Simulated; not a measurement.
# ZrSBr: from a guess to a relaxed structure, part 2 of 3

Where does this trial cell of ZrSBr go when cell and atoms are let free?

DFT PBE, scalar-relativistic, plane waves, PAW. The steps go on from the part before.

**3. Rough relaxation on the coarse mesh**

Changes to input.yaml since step 2:

```diff
@@ -23 +23,6 @@
   eigenvalues: true
+relax:
+  adjacent_minimum: "off"
+  f_tol: 0.04
+  max_steps: 70
+  cell: { stress_2d_tol: 0.16 }
```

Launch:

```
$ dft run input.yaml --threads 1 --pin off --max-ram 2560MiB --backend cpu --events-out ev --progress --plain --runs-dir out
```

The program printed:

```text
Warning: crystal.periodic: the lattice vector that does not repeat stood 0.000° off the slab's normal, 18.000 Å along it as the deck builds it. The run solves the slab on a vector along the normal, 30.654 Å long, with every atom where it was (on the deck's vector they left 14.57 Å outside them, and the widest stretch free of ions among them is 1.80 Å). A fractional position that the run reports is one of the run's cell, which starts as this one, and not of the deck's: it goes into a deck with that cell's vectors. The slab on that cell runs as it stands in a deck that lists each atom with its symbol and moment, types crystal.periodic and leaves out crystal.checkpoint, crystal.saddle_side, crystal.structure_sha256, crystal.space_group, crystal.setting, crystal.reduce_to_primitive, crystal.supercell, crystal.defects and each atom's wyckoff. Where those keys changed the vectors of the plane, lay the indices of each lattice_plane and lattice_line anew on these rows. Along the normal they count this vector already. An outside_sphere can name other atoms there (type this run's as sites). In the order of the run's atom list the slab is: crystal.lattice: [[3.61422412, 0.0, 0.0], [-1.80152032, 3.1360205, 0.0], [0.0, -0.0, 30.6541264]]; position: [0.06501489000000005, 0.91918318, 0.29072944124090255]; position: [0.35323241000000005, 0.55421797, 0.2376994308994563]; position: [0.69089505, 0.22668989, 0.3494972083105914];
Warning: RAYON_NUM_THREADS=1 ignored (pool sized by the plan → 1); use --threads N
crystal.periodic: the lattice vector that does not repeat stood 0.000° off the slab's normal, 18.000 Å along it as the deck builds it. The run solves the slab on a vector along the normal, 30.654 Å long, with every atom where it was (on the deck's vector they left 14.57 Å outside them, and the widest stretch free of ions among them is 1.80 Å). A fractional position that the run reports is one of the run's cell, which starts as this one, and not of the deck's: it goes into a deck with that cell's vectors. The slab on that cell runs as it stands in a deck that lists each atom with its symbol and moment, types crystal.periodic and leaves out crystal.checkpoint, crystal.saddle_side, crystal.structure_sha256, crystal.space_group, crystal.setting, crystal.reduce_to_primitive, crystal.supercell, crystal.defects and each atom's wyckoff. Where those keys changed the vectors of the plane, lay the indices of each lattice_plane and lattice_line anew on these rows. Along the normal they count this vector already. An outside_sphere can name other atoms there (type this run's as sites). In the order of the run's atom list the slab is: crystal.lattice: [[3.61422412, 0.0, 0.0], [-1.80152032, 3.1360205, 0.0], [0.0, -0.0, 30.6541264]]; position: [0.06501489000000005, 0.91918318, 0.29072944124090255]; position: [0.35323241000000005, 0.55421797, 0.2376994308994563]; position: [0.69089505, 0.22668989, 0.3494972083105914];
Engine: dft, aarch64-unknown-linux-gnu
Pseudopotentials: kind: paw
Pseudopotential: Zr, paw, valence charge 12, recommended cutoff 420 eV (normal), Zr.paw
Pseudopotential: S, paw, valence charge 6, recommended cutoff 420 eV (normal), S.paw
Pseudopotential: Br, paw, valence charge 7, recommended cutoff 420 eV (normal), Br.paw
Functional definition: PBE
  parameter kappa = 0.804
  parameter beta = 0.06672455060314922
  exchange = pbe_x(kappa = kappa, mu = beta*pi^2/3)
  correlation = pbe_c(beta = beta)
Crystal: 3 atoms, lattice volume = 347.442 Å³
Basis set: ecut = 420 eV, 6715 PW (Γ), exchange–correlation on 50×50×432 points (8 copies of the dense FFT grid, shifted against one another)
Bands: 17, of which v1, the nominal top of the filled ones, is band 13 counted from 1 (12 counted from 0)
Symmetry: 1 space group operations
Space group: P1 (ITA 1), of the structure as read, at distance tolerance 7.0e-5 Å
k-points: 20 of 36 (time reversal used)
Non-local potential: Zr, projectors of the file, l = 0: 3, l = 1: 2, l = 2: 2, l = 3: 2
Non-local potential: S, projectors of the file, l = 0: 2, l = 1: 2, l = 2: 2
Non-local potential: Br, projectors of the file, l = 0: 2, l = 1: 2, l = 2: 2
PAW form: soft (Blöchl's): semilocal exchange-correlation on the pseudo side does not see the compensation charge
PAW one-centre angular grid: Zr, 590 points (default); XC on 64 Gauss nodes
PAW one-centre angular grid: S, 110 points (default); XC on 64 Gauss nodes
PAW one-centre angular grid: Br, 110 points (default); XC on 64 Gauss nodes
Initial density: superposition of atomic densities (neutral atoms: chi_scale 0, normalization atom), corrected by the library's trained network
Initial wavefunctions: pseudopotential atomic-orbital guess
Functional: x = pbe(κ = 0.804, μ = 0.2195149727645171), c = pbe(β = 0.06672455060314922)
SCF iter   1: F=—  HF=-7872.949437 eV  |F-HF|=—  |Δ(HF+E_count)|=         —  Δρ=1.35e-3  dr2=1.44e-2  ethr=1.77e-3  ⟨swp⟩=11.9  Hψ=3022  notcnv=0
preconditioner: auto → LDOS  [metal: Δε(μ)=0.016 eV  Ē_g=7.157 eV  σ=0.100 eV  W_gap=0.09  n_scr=16 (ndim 8)  ℏωp=7.7 eV  f_vac=0.763  D(μ)=4.85/eV (n_scr^D=14)  β→1.0]
SCF iter   2: F=—  HF=-7872.950714 eV  |F-HF|=—  |Δ(HF+E_count)|=   1.28e-3  Δρ=6.55e-4  dr2=4.73e-3  ethr=5.75e-5  ⟨swp⟩=3.6  Hψ=940  notcnv=0  defer=1
SCF iter   3: F=—  HF=-7872.950336 eV  |F-HF|=—  |Δ(HF+E_count)|=   3.78e-4  Δρ=3.27e-4  dr2=2.02e-3  ethr=1.89e-5  ⟨swp⟩=3.1  Hψ=689  notcnv=0  defer=1
SCF iter   4: F=—  HF=-7872.950084 eV  |F-HF|=—  |Δ(HF+E_count)|=   2.53e-4  Δρ=1.26e-4  dr2=2.84e-4  ethr=8.08e-6  ⟨swp⟩=2.6  Hψ=524  notcnv=0  defer=1
SCF iter   5: F=—  HF=-7872.950072 eV  |F-HF|=—  |Δ(HF+E_count)|=   1.14e-5  Δρ=4.58e-5  dr2=2.56e-5  ethr=1.14e-6  ⟨swp⟩=2.6  Hψ=571  notcnv=0  defer=1
SCF iter   6: F=—  HF=-7872.950127 eV  |F-HF|=—  |Δ(HF+E_count)|=   5.41e-5  Δρ=2.19e-5  dr2=5.07e-6  ethr=1.03e-7  ⟨swp⟩=3.2  Hψ=642  notcnv=0  defer=1
SCF iter   7: F=—  HF=-7872.950128 eV  |F-HF|=—  |Δ(HF+E_count)|=   1.10e-6  Δρ=1.15e-5  dr2=1.13e-6  ethr=2.03e-8  ⟨swp⟩=2.9  Hψ=607  notcnv=0  defer=1
SCF iter   8: F=—  HF=-7872.950128 eV  |F-HF|=—  |Δ(HF+E_count)|=   7.77e-8  Δρ=5.68e-6  dr2=3.22e-7  ethr=4.53e-9  ⟨swp⟩=2.7  Hψ=569  notcnv=0  defer=1
SCF iter   9: F=-7872.950128 eV  HF=-7872.950128 eV  |F-HF|=2.06e-8  |Δ(HF+E_count)|=   1.34e-7  Δρ=2.02e-6  dr2=2.17e-8  ethr=4.00e-10  ⟨swp⟩=11.2  Hψ=2163  notcnv=0
SCF 1 converged in 9 iterations: F = -7872.950128 eV  dr2 = 2.17e-8
relax step   1: F+E_penalty+E_count = -7872.95012792 eV  Δ(F+E_penalty+E_count) = +0.000e0 eV  max|allowed force component| = 2.262e0 eV/Å  Δτ_max = 0.0000 Å  P = -0.710 N/m  Ω = 347.442 Å³  fix = [c, alpha, beta]  reactions: c +0.000 N/m; alpha +0.000, beta +0.000 N/m/rad  (9 SCF iters, dr2 threshold 1.00e-7 eV, accepted)
Crystal: 3 atoms, lattice volume = 348.146 Å³
Basis set: ecut = 420 eV, 6735 PW (Γ), exchange–correlation on 50×50×432 points (8 copies of the dense FFT grid, shifted against one another)
Initial density: handed on by an earlier stage of this run
Initial wavefunctions: those handed on with the density
iter 1 solved again at ethr=1.51e-3 eV; its pass at ethr=3.10e-3 eV (dr2=3.77e-1 eV) is discarded
SCF iter   1: F=—  HF=-7873.173931 eV  |F-HF|=—  |Δ(HF+E_count)|=         —  Δρ=5.38e-3  dr2=3.75e-1  ethr=1.51e-3  ⟨swp⟩=1.1  Hψ=3209  notcnv=0
preconditioner: auto → LDOS  [metal: Δε(μ)=0.052 eV  Ē_g=8.631 eV  σ=0.100 eV  W_gap=0.28  n_scr=16 (ndim 8)  ℏωp=8.1 eV  f_vac=0.768  D(μ)=5.33/eV (n_scr^D=16)  β→1.0]
SCF iter   2: F=—  HF=-7873.130042 eV  |F-HF|=—  |Δ(HF+E_count)|=   4.39e-2  Δρ=2.97e-3  dr2=8.54e-2  ethr=1.50e-3  ⟨swp⟩=2.9  Hψ=602  notcnv=0
SCF iter   3: F=—  HF=-7873.119346 eV  |F-HF|=—  |Δ(HF+E_count)|=   1.07e-2  Δρ=1.44e-3  dr2=5.70e-2  ethr=3.42e-4  ⟨swp⟩=2.8  Hψ=672  notcnv=0
SCF iter   4: F=—  HF=-7873.112702 eV  |F-HF|=—  |Δ(HF+E_count)|=   6.64e-3  Δρ=6.58e-4  dr2=1.07e-2  ethr=2.28e-4  ⟨swp⟩=2.4  Hψ=468  notcnv=0  defer=2
SCF iter   5: F=—  HF=-7873.111795 eV  |F-HF|=—  |Δ(HF+E_count)|=   9.07e-4  Δρ=2.71e-4  dr2=4.67e-4  ethr=4.28e-5  ⟨swp⟩=2.8  Hψ=611  notcnv=0
SCF iter   6: F=—  HF=-7873.111861 eV  |F-HF|=—  |Δ(HF+E_count)|=   6.63e-5  Δρ=9.99e-5  dr2=6.85e-5  ethr=1.87e-6  ⟨swp⟩=3.4  Hψ=722  notcnv=0
SCF iter   7: F=—  HF=-7873.111928 eV  |F-HF|=—  |Δ(HF+E_count)|=   6.66e-5  Δρ=3.96e-5  dr2=1.33e-5  ethr=2.74e-7  ⟨swp⟩=3.0  Hψ=662  notcnv=0
SCF iter   8: F=—  HF=-7873.111927 eV  |F-HF|=—  |Δ(HF+E_count)|=   8.91e-7  Δρ=2.14e-5  dr2=4.40e-6  ethr=5.32e-8  ⟨swp⟩=2.8  Hψ=619  notcnv=0
SCF iter   9: F=—  HF=-7873.111927 eV  |F-HF|=—  |Δ(HF+E_count)|=   3.38e-7  Δρ=9.09e-6  dr2=6.23e-7  ethr=1.76e-8  ⟨swp⟩=3.2  Hψ=583  notcnv=0
iter 10 did not close the SCF: its close was put off until two iterations running show no level that it waits for move by more than its bar (scf_convergence_deferred on its scf_iter line)
SCF iter  10: F=-7873.111928 eV  HF=-7873.111928 eV  |F-HF|=6.38e-8  |Δ(HF+E_count)|=   2.02e-7  Δρ=3.75e-6  dr2=6.95e-8  ethr=1.20e-9  ⟨swp⟩=15.8  Hψ=2316  notcnv=0
iter 11 did not close the SCF: its close was put off until two iterations running show no level that it waits for move by more than its bar (scf_convergence_deferred on its scf_iter line)
SCF iter  11: F=-7873.111928 eV  HF=-7873.111928 eV  |F-HF|=2.00e-8  |Δ(HF+E_count)|=   7.19e-8  Δρ=1.26e-6  dr2=8.31e-9  ethr=2.78e-10  ⟨swp⟩=3.0  Hψ=1361  notcnv=0
SCF iter  12: F=-7873.111928 eV  HF=-7873.111928 eV  |F-HF|=3.21e-9  |Δ(HF+E_count)|=   2.05e-8  Δρ=2.97e-7  dr2=3.03e-10  ethr=3.32e-11  ⟨swp⟩=2.8  Hψ=1344  notcnv=0
SCF 2 converged in 12 iterations: F = -7873.111928 eV  dr2 = 3.03e-10
relax step   2: F+E_penalty+E_count = -7873.11192773 eV  Δ(F+E_penalty+E_count) = -1.618e-1 eV  max|allowed force component| = 1.522e0 eV/Å  Δτ_max = 0.1948 Å  P = +2.791 N/m  Ω = 348.146 Å³  energy of the carried Pulay correction = -1.385e-5 eV  fix = [c, alpha, beta]  reactions: c +0.000 N/m; alpha +0.000, beta +0.000 N/m/rad  (12 SCF iters, dr2 threshold 3.00e-7 eV, accepted)
Crystal: 3 atoms, lattice volume = 354.339 Å³
Basis set: ecut = 420 eV, 6831 PW (Γ), exchange–correlation on 50×50×432 points (8 copies of the dense FFT grid, shifted against one another)
iter 1 solved again at ethr=3.75e-4 eV; its pass at ethr=3.10e-3 eV (dr2=9.38e-2 eV) is discarded
SCF iter   1: F=—  HF=-7873.226256 eV  |F-HF|=—  |Δ(HF+E_count)|=         —  Δρ=2.62e-3  dr2=9.24e-2  ethr=3.75e-4  ⟨swp⟩=2.0  Hψ=3069  notcnv=0
preconditioner: auto → LDOS  [metal: Δε(μ)=0.020 eV  Ē_g=7.334 eV  σ=0.100 eV  W_gap=0.11  n_scr=16 (ndim 8)  ℏωp=7.6 eV  f_vac=0.765  D(μ)=5.50/eV (n_scr^D=16)  β→1.0]
SCF iter   2: F=—  HF=-7873.215279 eV  |F-HF|=—  |Δ(HF+E_count)|=   1.10e-2  Δρ=1.64e-3  dr2=2.14e-2  ethr=3.69e-4  ⟨swp⟩=2.0  Hψ=549  notcnv=0
SCF iter   3: F=—  HF=-7873.212612 eV  |F-HF|=—  |Δ(HF+E_count)|=   2.67e-3  Δρ=7.50e-4  dr2=1.26e-2  ethr=8.55e-5  ⟨swp⟩=3.2  Hψ=585  notcnv=0
SCF iter   4: F=—  HF=-7873.211183 eV  |F-HF|=—  |Δ(HF+E_count)|=   1.43e-3  Δρ=3.26e-4  dr2=2.48e-3  ethr=5.05e-5  ⟨swp⟩=2.0  Hψ=412  notcnv=0
SCF iter   5: F=—  HF=-7873.211125 eV  |F-HF|=—  |Δ(HF+E_count)|=   5.78e-5  Δρ=1.13e-4  dr2=1.19e-4  ethr=9.92e-6  ⟨swp⟩=2.2  Hψ=444  notcnv=0
SCF iter   6: F=—  HF=-7873.211262 eV  |F-HF|=—  |Δ(HF+E_count)|=   1.37e-4  Δρ=5.11e-5  dr2=2.57e-5  ethr=4.76e-7  ⟨swp⟩=3.0  Hψ=680  notcnv=0
SCF iter   7: F=—  HF=-7873.211261 eV  |F-HF|=—  |Δ(HF+E_count)|=   1.02e-6  Δρ=3.05e-5  dr2=9.68e-6  ethr=1.03e-7  ⟨swp⟩=3.4  Hψ=668  notcnv=0
SCF iter   8: F=—  HF=-7873.211261 eV  |F-HF|=—  |Δ(HF+E_count)|=   2.32e-7  Δρ=1.56e-5  dr2=2.68e-6  ethr=3.87e-8  ⟨swp⟩=2.8  Hψ=565  notcnv=0
SCF iter   9: F=—  HF=-7873.211261 eV  |F-HF|=—  |Δ(HF+E_count)|=   3.40e-7  Δρ=8.77e-6  dr2=6.90e-7  ethr=1.07e-8  ⟨swp⟩=3.0  Hψ=564  notcnv=0
SCF iter  10: F=-7873.211261 eV  HF=-7873.211261 eV  |F-HF|=4.52e-8  |Δ(HF+E_count)|=   4.39e-8  Δρ=2.87e-6  dr2=4.36e-8  ethr=1.20e-9  ⟨swp⟩=11.1  Hψ=2080  notcnv=0
SCF 3 converged in 10 iterations: F = -7873.211261 eV  dr2 = 4.36e-8
relax step   3: F+E_penalty+E_count = -7873.21126121 eV  Δ(F+E_penalty+E_count) = -9.933e-2 eV  max|allowed force component| = 1.126e-1 eV/Å  Δτ_max = 0.0817 Å  P = -0.235 N/m  Ω = 354.339 Å³  energy of the carried Pulay correction = -1.347e-4 eV  fix = [c, alpha, beta]  reactions: c -0.000 N/m; alpha +0.000, beta +0.000 N/m/rad  (10 SCF iters, dr2 threshold 3.00e-7 eV, accepted)
Crystal: 3 atoms, lattice volume = 354.411 Å³
Basis set: ecut = 420 eV, 6839 PW (Γ), exchange–correlation on 50×50×432 points (8 copies of the dense FFT grid, shifted against one another)
iter 1 solved again at ethr=5.37e-6 eV; its pass at ethr=3.10e-3 eV (dr2=1.34e-3 eV) is discarded
SCF iter   1: F=—  HF=-7873.214512 eV  |F-HF|=—  |Δ(HF+E_count)|=         —  Δρ=4.75e-4  dr2=1.46e-3  ethr=5.37e-6  ⟨swp⟩=3.8  Hψ=2685  notcnv=0
preconditioner: auto → LDOS  [metal: Δε(μ)=0.013 eV  Ē_g=7.322 eV  σ=0.100 eV  W_gap=0.08  n_scr=16 (ndim 8)  ℏωp=7.6 eV  f_vac=0.766  D(μ)=6.07/eV (n_scr^D=16)  β→1.0]
SCF iter   2: F=—  HF=-7873.214244 eV  |F-HF|=—  |Δ(HF+E_count)|=   2.68e-4  Δρ=2.58e-4  dr2=3.69e-4  ethr=5.37e-6  ⟨swp⟩=2.0  Hψ=493  notcnv=0
SCF iter   3: F=—  HF=-7873.214218 eV  |F-HF|=—  |Δ(HF+E_count)|=   2.56e-5  Δρ=1.28e-4  dr2=1.70e-4  ethr=1.47e-6  ⟨swp⟩=3.1  Hψ=674  notcnv=0
SCF iter   4: F=—  HF=-7873.214294 eV  |F-HF|=—  |Δ(HF+E_count)|=   7.63e-5  Δρ=8.23e-5  dr2=8.31e-5  ethr=6.82e-7  ⟨swp⟩=1.1  Hψ=356  notcnv=0
SCF iter   5: F=—  HF=-7873.214287 eV  |F-HF|=—  |Δ(HF+E_count)|=   7.10e-6  Δρ=2.71e-5  dr2=4.60e-6  ethr=3.32e-7  ⟨swp⟩=2.8  Hψ=586  notcnv=0
SCF iter   6: F=—  HF=-7873.214288 eV  |F-HF|=—  |Δ(HF+E_count)|=   4.86e-7  Δρ=8.86e-6  dr2=9.72e-7  ethr=1.84e-8  ⟨swp⟩=3.1  Hψ=723  notcnv=0
SCF iter   7: F=—  HF=-7873.214288 eV  |F-HF|=—  |Δ(HF+E_count)|=   1.50e-7  Δρ=3.29e-6  dr2=3.12e-7  ethr=1.20e-9  ⟨swp⟩=11.8  Hψ=2059  notcnv=0
SCF iter   8: F=-7873.214288 eV  HF=-7873.214288 eV  |F-HF|=5.56e-8  |Δ(HF+E_count)|=   1.36e-8  Δρ=1.73e-6  dr2=1.04e-7  ethr=1.20e-9  ⟨swp⟩=5.2  Hψ=1230  notcnv=0
SCF 4 converged in 8 iterations: F = -7873.214288 eV  dr2 = 1.04e-7
relax step   4: F+E_penalty+E_count = -7873.21428780 eV  Δ(F+E_penalty+E_count) = -3.027e-3 eV  max|allowed force component| = 5.780e-2 eV/Å  Δτ_max = 0.0169 Å  P = +0.009 N/m  Ω = 354.411 Å³  energy of the carried Pulay correction = -1.361e-4 eV  fix = [c, alpha, beta]  reactions: c +0.000 N/m; alpha -0.000, beta -0.000 N/m/rad  (8 SCF iters, dr2 threshold 3.00e-7 eV, accepted)
Crystal: 3 atoms, lattice volume = 353.956 Å³
Basis set: ecut = 420 eV, 6817 PW (Γ), exchange–correlation on 50×50×432 points (8 copies of the dense FFT grid, shifted against one another)
iter 1 solved again at ethr=1.25e-6 eV; its pass at ethr=3.10e-3 eV (dr2=3.11e-4 eV) is discarded
SCF iter   1: F=—  HF=-7873.215058 eV  |F-HF|=—  |Δ(HF+E_count)|=         —  Δρ=3.30e-4  dr2=3.53e-4  ethr=1.25e-6  ⟨swp⟩=4.1  Hψ=2890  notcnv=0
preconditioner: auto → LDOS  [metal: Δε(μ)=0.026 eV  Ē_g=7.307 eV  σ=0.100 eV  W_gap=0.14  n_scr=16 (ndim 8)  ℏωp=7.6 eV  f_vac=0.765  D(μ)=6.03/eV (n_scr^D=16)  β→1.0]
SCF iter   2: F=—  HF=-7873.214987 eV  |F-HF|=—  |Δ(HF+E_count)|=   7.10e-5  Δρ=1.61e-4  dr2=1.14e-4  ethr=1.25e-6  ⟨swp⟩=2.0  Hψ=495  notcnv=0
SCF iter   3: F=—  HF=-7873.215067 eV  |F-HF|=—  |Δ(HF+E_count)|=   8.04e-5  Δρ=3.87e-5  dr2=1.08e-5  ethr=4.55e-7  ⟨swp⟩=3.1  Hψ=606  notcnv=0
SCF iter   4: F=—  HF=-7873.215068 eV  |F-HF|=—  |Δ(HF+E_count)|=   5.47e-7  Δρ=1.78e-5  dr2=3.69e-6  ethr=4.33e-8  ⟨swp⟩=3.0  Hψ=621  notcnv=0
SCF iter   5: F=—  HF=-7873.215068 eV  |F-HF|=—  |Δ(HF+E_count)|=   2.34e-7  Δρ=9.15e-6  dr2=1.01e-6  ethr=1.47e-8  ⟨swp⟩=1.9  Hψ=423  notcnv=0
SCF iter   6: F=-7873.215068 eV  HF=-7873.215068 eV  |F-HF|=3.21e-8  |Δ(HF+E_count)|=   1.34e-7  Δρ=3.28e-6  dr2=8.77e-8  ethr=8.35e-10  ⟨swp⟩=13.5  Hψ=2396  notcnv=0
SCF 5 converged in 6 iterations: F = -7873.215068 eV  dr2 = 8.77e-8
relax step   5: F+E_penalty+E_count = -7873.21506819 eV  Δ(F+E_penalty+E_count) = -7.804e-4 eV  max|allowed force component| = 2.446e-2 eV/Å  Δτ_max = 0.0088 Å  P = +0.028 N/m  Ω = 353.956 Å³  energy of the carried Pulay correction = -1.273e-4 eV  fix = [c, alpha, beta]  reactions: c +0.000 N/m; alpha +0.000, beta +0.000 N/m/rad  (6 SCF iters, dr2 threshold 2.09e-7 eV, accepted)
Initial wavefunctions: pseudopotential atomic-orbital guess (no wavefunctions were taken with the density)
iter 1 solved again at ethr=7.17e-7 eV; its pass at ethr=3.10e-3 eV (dr2=1.79e-4 eV) is discarded
SCF iter   1: F=—  HF=-7873.215097 eV  |F-HF|=—  |Δ(HF+E_count)|=         —  Δρ=9.85e-6  dr2=1.21e-7  ethr=7.17e-7  ⟨swp⟩=5.5  Hψ=4419  notcnv=0
eigensolver tolerance schedule: the retry pair's looser diagonalisation over-reported the residual by 1486.32 of it (diagonalisation noise at 0.52 of the residual, at the tolerance the schedule requests for it); recorded, not acted on — ethr = c·dr2/N_el stays at c = 1.0e-1
preconditioner: auto → LDOS  [metal: Δε(μ)=0.026 eV  Ē_g=7.305 eV  σ=0.100 eV  W_gap=0.14  n_scr=16 (ndim 8)  ℏωp=7.6 eV  f_vac=0.765  D(μ)=6.03/eV (n_scr^D=16)  β→1.0]
SCF iter   2: F=—  HF=-7873.215223 eV  |F-HF|=—  |Δ(HF+E_count)|=   1.25e-4  Δρ=2.50e-6  dr2=3.68e-8  ethr=4.82e-10  ⟨swp⟩=5.1  Hψ=1213  notcnv=0
SCF iter   3: F=—  HF=-7873.215223 eV  |F-HF|=—  |Δ(HF+E_count)|=   4.95e-8  Δρ=1.03e-6  dr2=2.32e-8  ethr=1.47e-10  ⟨swp⟩=3.0  Hψ=676  notcnv=0
SCF iter   4: F=—  HF=-7873.215222 eV  |F-HF|=—  |Δ(HF+E_count)|=   3.15e-7  Δρ=7.67e-7  dr2=1.14e-8  ethr=9.27e-11  ⟨swp⟩=1.4  Hψ=381  notcnv=0
SCF iter   5: F=—  HF=-7873.215223 eV  |F-HF|=—  |Δ(HF+E_count)|=   3.35e-7  Δρ=2.75e-7  dr2=1.16e-9  ethr=4.57e-11  ⟨swp⟩=2.5  Hψ=459  notcnv=0
SCF iter   6: F=-7873.215223 eV  HF=-7873.215223 eV  |F-HF|=1.02e-9  |Δ(HF+E_count)|=   5.35e-8  Δρ=1.04e-7  dr2=6.51e-11  ethr=1.00e-12  ⟨swp⟩=8.8  Hψ=2293  notcnv=0
SCF 6 converged in 6 iterations: F = -7873.215223 eV  dr2 = 6.51e-11
relax step   6: F+E_penalty+E_count = -7873.21522260 eV  Δ(F+E_penalty+E_count) = -1.544e-4 eV  max|allowed force component| = 2.436e-2 eV/Å  Δτ_max = 0.0000 Å  P = +0.029 N/m  Ω = 353.956 Å³  fix = [c, alpha, beta]  reactions: c +0.000 N/m; alpha +0.000, beta +0.000 N/m/rad  stress off target by 4.52e-2 N/m on what of the cell is left free  SCF on the basis re-selected at this cell (its energy is not comparable with the rows above)  (6 SCF iters)
basis re-selected at this cell: Δ(F+E_penalty+E_count) = -1.544e-4 eV, ΔP = +0.001 N/m vs the last step (what re-selecting the basis moved, of the pressure what is left beyond the Pulay correction that the steps carried, after the strain that the cell walked since its last selection, with what the two solves' SCF thresholds leave and, on support functions, any second-order correction that the steps lacked; it is no measure of the basis error at this ecutwfc). This SCF's stress stands 4.52e-2 N/m from its target on what of the cell is left free (relax.cell.stress_2d_tol is 1.60e-1 N/m) and its largest allowed force component is 2.44e-2 eV/Å (relax.f_tol is 4.00e-2 eV/Å): within both
SCF converged after 6 iterations
Free energy (F): -7873.215223 eV
Harris-Foulkes:  -7873.215223 eV  (|F-HF|=1.02e-9)
Internal energy: -7873.185060 eV  (E = F + TS)
E sigma→0 (E₀):  -7873.200141 eV
Entropy (-TS):   -0.030163 eV (-10.054 meV/atom)
Fermi energy:    -4.332419 eV
--- Per-component energies (eV) ---
  E_band       = -489.837170
  E_kinetic    = 573.166627
  E_local      = -31201.405489  (includes V_loc(G=0)·N_el)
  E_nonlocal   = 178.199582
  E_hartree    = 15219.513331
  E_xc         = -523.461510
  E_vxc        = -382.197480  (∫ρ·V_xc dr)
  E_paw        = -5800.822275  (= ΣΔE_a)
  E_vpaw       = -96.627249  (= ΣTr[D̂ρ^β])
  E_aug_tail   = 0.000026  (compensation charges beyond the density's cutoff)
  E_ewald      = 13681.624648
  E_smearing   = -0.030163  (= −TS)
  E_closure    = 0.000000  (closes the sum)
  Σ components = -7873.215223   (vs F -7873.215223, Δ=0.00e0)
--- Forces (eV/Å), atoms counted from 1 ---
  atom   1  Zr    -0.01183314    -0.01736786     0.02041288
  atom   2  S      0.00817035     0.01474530    -0.02436199
  atom   3  Br     0.00366478     0.00262346     0.00394837
  max |Σ_I F_I| component: 2.00e-6 eV/Å
--- 2D stress c σ (N/m, compression-positive) ---
        0.044627       0.004053      -0.000000
        0.004053       0.013757       0.000000
       -0.000000       0.000000       0.000000
  P = ½ c Tr σ = 0.0292 N/m
--- Band table (eV; the first three rows and the last of 20) ---
  k-point 0: bands = ["-54.3701", "-32.4644", "-32.3130", "-32.3067", "-21.4390", "-17.6319", "-10.4351", "-8.5280", "-8.5057", "-8.0393", "-6.9384", "-6.9191", "-3.9668", "-3.9305", "-3.6058", "-1.7830", "-1.2844"]
  k-point 1: bands = ["-54.3652", "-32.4490", "-32.3805", "-32.3215", "-21.3203", "-17.5112", "-10.2544", "-9.1704", "-8.5149", "-8.1767", "-7.4180", "-7.1545", "-4.2373", "-3.5506", "-3.4506", "-1.6886", "-1.1902"]
  k-point 2: bands = ["-54.3553", "-32.5141", "-32.4165", "-32.3503", "-21.0793", "-17.2497", "-10.3426", "-9.9689", "-8.6956", "-8.5889", "-7.7014", "-7.3132", "-4.6785", "-3.1073", "-2.7916", "-1.0159", "-0.9810"]
  k-point 19: bands = ["-54.3501", "-32.5768", "-32.4003", "-32.3687", "-20.9533", "-17.1003", "-10.9683", "-9.7277", "-8.8537", "-8.8018", "-7.7808", "-7.3383", "-4.8301", "-2.1810", "-2.0578", "-1.5346", "-1.0470"]
--- Relaxed structure (5 steps of the walk, 5 accepted, 1 SCFs on fresh bases) ---
  F+E_penalty+E_count = -7873.21522260 eV   max|allowed force component| = 2.436e-2 eV/Å   (the final SCF, on the basis selected at the relaxed cell)
  cell:  # Å, volume = 353.9556 Å³
    - [3.6462070647049134, -0.004976029509167828, 8.13760249716767e-115]
    - [-1.8217799532981955, 3.1692707369575452, -7.679433768803595e-115]
    - [6.90192658946489e-114, -3.541645325616998e-114, 30.6541264]
  atoms:
    - { symbol: Zr, position: [0.03712417858454392, 0.9007250936990506, 0.2874010056849655] }
    - { symbol: S, position: [0.36839388190384137, 0.5650627189694324, 0.24167878834451834] }
    - { symbol: Br, position: [0.7036242895116146, 0.23430322733151668, 0.34884628642146637] }
```

Wall time 1.7 min (1 thread of Arm Neoverse V1, shared host); peak memory 0.52 GiB.

The steps of the relaxation:

```tsv
step	energy from step 1 (eV/cell)	largest force component (eV/Å)	area (Å²)
1	0.0000	2.2620	11.334
2	-0.1618	1.5220	11.357
3	-0.2611	0.1126	11.559
4	-0.2642	0.0578	11.562
5	-0.2649	0.0245	11.547
6	-0.2651	0.0244	11.547
```

Step 1 is the start. The plane-wave basis is chosen anew at step 6, where the geometry repeats and the energy can jump. The program itself set the box along c to 30.7 Å, to cut off the images.

```tsv
	before	after
a (Å)	3.614	3.646
b (Å)	3.617	3.656
γ (°)	119.9	120.0
area (Å²/atom)	3.78	3.85
thickness between outermost nuclei (Å)	3.43	3.29
shortest distance (Å)	2.573	2.528
layer group	p1 (No. 1)	cm11 (No. 13)
```

(Continued in part 3 of 3.)
